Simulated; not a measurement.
# Al2O3: the cost of one run

Program: an electronic-structure code. Level of theory: DFT PBE, scalar-relativistic, plane waves, PAW. These are calculated values, not measurements.

16 further runs of the same task are left out: 16 set aside as unsound or not needed. Runs told in other sessions of the task aren't counted.

### Step 1. The system as given

Symmetry: R-3, No. 148, trigonal system. The conventional cell has a = 4.849 Å, b = 4.849 Å, c = 13.570 Å, α = 90.00°, β = 90.00°, γ = 120.00°. Al (site symmetry -3) is surrounded by 6 O at 1.93 Å. Around Al (site symmetry -3) lie 6 O at 1.94 Å. Around Al (site symmetry 3) lie 6 O at 1.85 to 2.02 Å. Around O (site symmetry 1) lie 4 Al at 1.85 to 2.02 Å.

Structure file:

```
Al O
1.0
     2.42440    1.39973    4.52350
    -2.42440    1.39973    4.52350
     0.00000   -2.79945    4.52350
Al O
4 6
Cartesian
  0.0000 0.0000 0.0000
  0.0000 0.0000 6.7852
  0.0000 0.0000 9.4053
  0.0000 0.0000 4.1652
  0.6997 -1.3114 5.5382
  1.4856 -0.0498 8.0323
  -0.7859 -1.2616 8.0323
  0.7859 1.2616 5.5382
  -1.4856 0.0498 5.5382
  -0.6997 1.3114 8.0323
```

It goes back to an entry of the Materials Project, which need not be the stable form.

This cell was relaxed beforehand with the same method: volume 9.21 Å³/atom, gap on the mesh 5.67 eV.

### Step 2. What is varied

Atoms count from 1 in the order of the input.

The energy is mapped over a free internal coordinate and the cell.

The axes are (1) shift of O5 along [1 0 0], its symmetry partners moved as symmetry demands (measured in the relaxed cell): 7 values from −0.222 Å; (2) c/a of the conventional cell at fixed volume: 7 values from 2.435 to 3.163.

Nothing else is relaxed (all other coordinates fixed). Energies count from the relaxed crystal. Points are written as (first, second).

### Step 3. Point (−0.074 Å, 2.556)

Contents of input.yaml:

```yaml
crystal:
  lattice:
    - [2.4987692328, 1.4426650892, 4.2582359419]
    - [-2.4987692328, 1.4426650892, 4.2582359419]
    - [0.0, -2.8853301784, 4.2582359419]
  atoms:
    - { symbol: Al, position: [0.0, 0.0, 0.0] }
    - { symbol: Al, position: [0.5, 0.5, 0.5] }
    - { symbol: Al, position: [0.6930720587, 0.6930720587, 0.6930720587] }
    - { symbol: Al, position: [0.3069279413, 0.3069279413, 0.3069279413] }
    - { symbol: O, position: [0.3962553302, 0.0923947797, 0.7356716419] }
    - { symbol: O, position: [0.9076052203, 0.2643283581, 0.6037446698] }
    - { symbol: O, position: [0.2643283581, 0.6037446698, 0.9076052203] }
    - { symbol: O, position: [0.7356716419, 0.3962553302, 0.0923947797] }
    - { symbol: O, position: [0.0923947797, 0.7356716419, 0.3962553302] }
    - { symbol: O, position: [0.6037446698, 0.9076052203, 0.2643283581] }
basis:
  ecutwfc: 520.0
kpoints:
  mp_grid: { grid: [6, 6, 6] }
hamiltonian:
  xc: pbe
  pseudopotentials: { kind: paw, paw: { folder: soft_1 } }
scf:
  occupations: { method: gaussian, width: 0.05 }
output:
  forces: true
  stress: true
  eigenvalues: true
```

Started as:

```
$ dft run input.yaml --threads 2 --pin off --max-ram 4096MiB --backend cpu --events-out ev --progress --plain --runs-dir out
```

Q: Estimate wall time and peak memory on 2 threads of Arm Neoverse N1, shared host.

About 10 s, with a peak of 0.43 GiB.
